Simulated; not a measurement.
**Tl2PdSe2: bonding charge in real space**

For Tl2PdSe2 at its listed geometry, this session asks how the density differs from that of free atoms, which states sit where, where a hole goes and how expansion changes the bonding charge.

Method: DFT PBEsol, scalar-relativistic, plane waves, PAW.

## (1) The structure to begin with

The structure is orthorhombic, space group Pbam (No. 55). The conventional cell has a = 6.156 Å, b = 11.474 Å, c = 3.707 Å, α = 90.00°, β = 90.00°, γ = 90.00°. Tl (site symmetry m) has 1 Pd at 2.97 Å and 4 Se at 3.29 to 3.31 Å as nearest neighbours. Pd (site symmetry 2/m) is surrounded by 4 Se at 2.50 Å. Around Se (site symmetry m) lie 2 Pd at 2.50 Å and 4 Tl at 3.29 to 3.31 Å.

As a file:

```
CELL_PARAMETERS angstrom
6.15641 0.00000 0.00000
0.00000 11.47439 0.00000
0.00000 0.00000 3.70698
ATOMIC_POSITIONS crystal
Tl 0.61146 0.15302 0.00000
Tl 0.38854 0.84698 0.00000
Tl 0.11146 0.34698 0.00000
Tl 0.88854 0.65302 0.00000
Pd 0.00000 0.00000 0.00000
Pd 0.50000 0.50000 0.00000
Se 0.67776 0.38962 0.50000
Se 0.32224 0.61038 0.50000
Se 0.17776 0.11038 0.50000
Se 0.82224 0.88962 0.50000
```

The structure comes from the Materials Project (structure only).

## (2) The base run

Contents of input.yaml:

```yaml
crystal:
  lattice:
    - [6.15641444, 0.0, 0.0]
    - [0.0, 11.47438861, 0.0]
    - [0.0, 0.0, 3.70698103]
  atoms:
    - { symbol: Tl, position: [0.6114608, 0.15301535, 0.0] }
    - { symbol: Tl, position: [0.3885392, 0.84698465, 0.0] }
    - { symbol: Tl, position: [0.1114608, 0.34698465, 0.0] }
    - { symbol: Tl, position: [0.8885392, 0.65301535, 0.0] }
    - { symbol: Pd, position: [0.0, 0.0, 0.0] }
    - { symbol: Pd, position: [0.5, 0.5, 0.0] }
    - { symbol: Se, position: [0.67775661, 0.38962246, 0.5] }
    - { symbol: Se, position: [0.32224339, 0.61037754, 0.5] }
    - { symbol: Se, position: [0.17775661, 0.11037754, 0.5] }
    - { symbol: Se, position: [0.82224339, 0.88962246, 0.5] }
basis:
  ecutwfc: 420
  fft_grid_basis: typed
kpoints:
  mp_grid: { grid: [4, 4, 8] }
hamiltonian:
  xc: pbesol
scf:
  occupations: { method: gaussian, width: 0.05 }
output:
  forces: true
  stress: true
  eigenvalues: true
  bader: true
  write_density: true
  volumetric_format: npy
  elf: true
```

Command:

```console
dft run input.yaml --threads 2 --pin off --max-ram 4096MiB --backend cpu --events-out ev --progress --plain --runs-dir out
```

The log of the run, shortened:

```text
Warning: RAYON_NUM_THREADS=2 ignored (pool sized by the plan → 2); use --threads N
[...]
Pseudopotentials: kind: paw
Pseudopotential: Tl, paw, valence charge 13, recommended cutoff 420 eV (normal), Tl.paw
Pseudopotential: Pd, paw, valence charge 18, recommended cutoff 420 eV (normal), Pd.paw
Pseudopotential: Se, paw, valence charge 16, recommended cutoff 420 eV (normal), Se.paw
Functional definition: PBEsol
[...]
Crystal: 10 atoms, lattice volume = 261.865 Å³
Basis set: ecut = 420 eV, 5103 PW (Γ), exchange–correlation on 90×160×50 points (8 copies of the dense FFT grid, shifted against one another)
Bands: 92, of which v1, the nominal top of the filled ones, is band 76 counted from 1 (75 counted from 0)
[...]
  atom   7  Se    -0.05261036     0.08406067     0.00000000
  atom   8  Se     0.05261036    -0.08406067     0.00000000
[...]
--- Stress (GPa, compression-positive) ---
       -2.291239       0.000000       0.000000
        0.000000      -2.314457       0.000000
        0.000000       0.000000      -2.218683
  P = ⅓ Tr σ = -2.2748 GPa (-22.748 kbar)
--- Band table (eV; the first three rows and the last of 45) ---
[...]
--- Bader charges: 10 sites ---
  site symbol  charge [e]  shift [e]
     0     Tl      0.4775     0.0000
     1     Tl      0.4775     0.0000
     2     Tl      0.4775     0.0000
     3     Tl      0.4775     0.0000
     4     Pd      0.0082     0.0071
     5     Pd      0.0082     0.0071
     6     Se     -0.4816     0.0035
     7     Se     -0.4816     0.0035
     8     Se     -0.4816     0.0035
     9     Se     -0.4816     0.0035
  estimated error of the sums over rays = 3.1e-4 e
```

It took 2.2 min on 2 threads of Arm Neoverse N1, shared host; peak memory 1.1 GiB.

## (3) Density, ELF and deformation density

Density in a lattice plane of the grid's cell (edges 6.16 and 11.47 Å, at 0.000 of the third edge), which holds Tl and Pd.

Values in e/Å³, 12 rows by 6 columns:
```
 0.87  0.23  1.16  0.55  0.06  0.18
 0.06  0.17  5.41  2.10  0.07  0.07
 0.21  0.06  0.37  0.21  0.06  0.37
 2.10  0.07  0.07  0.06  0.17  5.41
 0.55  0.06  0.18  0.87  0.23  1.16
 0.05  0.07  0.67 13.87  0.67  0.07
 0.55  1.16  0.23  0.87  0.18  0.06
 2.10  5.41  0.17  0.06  0.07  0.07
 0.21  0.37  0.06  0.21  0.37  0.06
 0.06  0.07  0.07  2.10  5.41  0.17
 0.87  0.18  0.06  0.55  1.16  0.23
13.87  0.67  0.07  0.05  0.07  0.67
```
Columns run along the first of these edges and rows up along the second, over one cell in 6 and 12 even steps from the bottom left corner. Atoms in the plane (fractional): Tl at (0.61, 0.15), Tl at (0.39, 0.85), Tl at (0.11, 0.35), Tl at (0.89, 0.65), Pd at (0.00, 0.00), Pd at (0.50, 0.50).

ELF in the same plane.

Ten even steps from '0' (0.02) to '9' (0.57):
```
983356410139
433554740123
114600551011
003743751011
521456521456
751011003743
551011114600
740123433554
410139983356
001259395210
465338993101
745533432104
500641111015
734730011015
565412565412
011015734730
111015500641
432104745533
993101465338
395210001259
```
Columns run along the first of these edges and rows up along the second, over one cell in 12 and 20 even steps from the bottom left corner. Atoms in the plane (fractional): Tl at (0.61, 0.15), Tl at (0.39, 0.85), Tl at (0.11, 0.35), Tl at (0.89, 0.65), Pd at (0.00, 0.00), Pd at (0.50, 0.50).

Both are smooth fields of the valence electrons: close to the nuclei they are not physical.

Maxima of ELF outside the ion cores: 0.85 beside Se, off the lines to its neighbours, 0.9 Å from Se; 0.78 on the Se–Pd line, 0.8 Å from Se.

The reference for the deformation density is the superposition of neutral spherical atoms (taken from a run stopped after its first cycle, not shown).

Deformation density: the crystal less neutral atoms. These are valence pseudo-densities (PAW): inside the atomic spheres they are not the true ones.

Deformation density in a lattice plane of the grid's cell (edges 6.16 and 11.47 Å, at 0.000 of the third edge), which holds Tl and Pd.

Ten even steps from '0' (-110.21 × 10⁻³ e/Å³) to '9' (128.66 × 10⁻³ e/Å³):
```
705544444542
555444444455
444444444444
444444444444
444444444444
444444444444
444444444444
444455555444
444542705544
444547974544
444550724544
444455555444
444444444444
444444444444
444444444444
444444444444
444444444444
555444444455
724544444550
974544444547
```
Columns run along the first of these edges and rows up along the second, over one cell in 12 and 20 even steps from the bottom left corner. Atoms in the plane (fractional): Tl at (0.61, 0.15), Tl at (0.39, 0.85), Tl at (0.11, 0.35), Tl at (0.89, 0.65), Pd at (0.00, 0.00), Pd at (0.50, 0.50).

Pd–Se (2.50 Å): Δρ is +0.08 e/Å³ at the midpoint, with a peak of 0.1 e/Å³ 1.1 Å from Se: a build-up of bond charge, the mark of a shared pair. Pd–Tl (2.97 Å): Δρ is +0.03 e/Å³ at the midpoint. Se–Tl (3.29 Å): Δρ is +0.01 e/Å³ at the midpoint, so little bond charge builds up halfway. The rearranged charge, half the integral of |Δρ|, is about 0.19 e an atom. Bader charges: Tl +0.48, Pd +0.01 and Se −0.48 e.

## (4) Energy-resolved densities and projections

The windows are set from the levels of the base run, in eV from its Fermi level.

Edit input.yaml of step 2 so:

```diff
@@ -25,9 +25,28 @@
   occupations: { method: gaussian, width: 0.05 }
+  n_extra_bands: 10
 output:
   forces: true
-  stress: true
+  stress: false
   eigenvalues: true
-  bader: true
-  write_density: true
+  bader: false
+  write_density: false
   volumetric_format: npy
-  elf: true
+  band_densities:
+    - { e_range: [-0.25, 0.25] }
+    - { e_range: [-1.2, 0.0] }
+    - { e_range: [0.0, 1.2] }
+    - { e_range: [-7.25, -4.82] }
+    - { e_range: [-4.82, -2.41] }
+    - { e_range: [-11.46, -11.01] }
+    - { e_range: [-13.59, -12.54] }
+  dos:
+    e_range: [-30, 8]
+    de: 0.02
+    method: { smearing: { sigma: 0.03, scheme: gaussian } }
+    projected: { site_lists: { Pd: [Pd], Se: [Se], Tl: [Tl] } }
+checkpoint:
+  read: start.run
+  write: ck
+  compress: false
+  write_wavefunctions: false
+  write_every: 100000
```

Command:

```console
dft run input.yaml --threads 2 --pin off --max-ram 4096MiB --backend cpu --events-out ev --progress --plain --runs-dir out
```

The log of the run, shortened:

```text
Warning: RAYON_NUM_THREADS=2 ignored (pool sized by the plan → 2); use --threads N
scf.n_extra_bands = 10 over 76 filled bands (N_el = 152.0): the run solves 86 bands
[...]
Pseudopotentials: kind: paw
Pseudopotential: Tl, paw, valence charge 13, recommended cutoff 420 eV (normal), Tl.paw
Pseudopotential: Pd, paw, valence charge 18, recommended cutoff 420 eV (normal), Pd.paw
Pseudopotential: Se, paw, valence charge 16, recommended cutoff 420 eV (normal), Se.paw
[...]
  e_range: [-1.2, 0]                            6.000000             1.6e-6           0
  e_range: [0, 1.2]                             4.187500             1.5e-5           0
  e_range: [-7.25, -4.82]                       8.781250             1.9e-6           0
  e_range: [-4.82, -2.41]                      21.906250             1.6e-6           0
  e_range: [-11.46, -11.01]                    40.000000             6.0e-7           0
  e_range: [-13.59, -12.54]                     8.000000             1.0e-6           0
```

Wall time 1.7 min (2 threads of Arm Neoverse N1, shared host); peak memory 1.1 GiB.

```csv
window (eV from the Fermi level),what it holds,electrons a cell,main Löwdin character
−13.6 to −12.5 eV,a separate group of bands (semicore or deep states),8.00,Se 4s (80 %) and Tl 6p (10 %)
−11.46 to −11.01 eV,a separate group of bands,40.00,Tl 5d (over 95 %)
−7.2 to −4.8 eV,the lower third of the occupied valence band,8.78,"Tl 6s (50 %), Se 4p (25 %) and Pd 4d (15 %)"
−4.8 to −2.4 eV,the middle third of the occupied valence band,21.91,Pd 4d (55 %) and Se 4p (30 %)
−1.2 to 0.0 eV,the filled states just under the Fermi level,6.00,"Se 4p (55 %), Pd 4d (25 %) and Tl 6s (10 %)"
−0.25 to +0.25 eV,the states at the Fermi level,1.17,"Se 4p (40 %), Tl 6p (25 %) and Pd 4d (20 %)"
0.0 to +1.2 eV,the empty states just over the Fermi level,4.19,"Se 4p (35 %), Tl 6p (35 %) and Pd 4d (20 %)"
```

Density of the states at the Fermi level, scaled to one electron a cell, in a lattice plane of the grid's cell (edges 6.16 and 11.47 Å, at 0.000 of the third edge), which holds Tl and Pd.

Ten even steps from '0' (0.59 × 10⁻³ per Å³) to '9' (93.51 × 10⁻³ per Å³):
```
410000000000
000000000000
000000000000
000000000000
000000000000
000000000000
000000000000
000000000000
000000410000
000004940000
000001400000
000000000000
000000000000
000000000000
000000000000
000000000000
000000000000
000000000000
400000000001
940000000004
```
Columns run along the first of these edges and rows up along the second, over one cell in 12 and 20 even steps from the bottom left corner. Atoms in the plane (fractional): Tl at (0.61, 0.15), Tl at (0.39, 0.85), Tl at (0.11, 0.35), Tl at (0.89, 0.65), Pd at (0.00, 0.00), Pd at (0.50, 0.50).

Projected on a minimal set of atomic orbitals (Löwdin), they are Se 4p (40 %), Tl 6p (25 %) and Pd 4d (20 %). In space (atomic cells sized by Bader volumes) the density divides as Se about 45 %, Tl about 30 % and Pd about 25 %. 

(Part 1 of 3 ends here.)
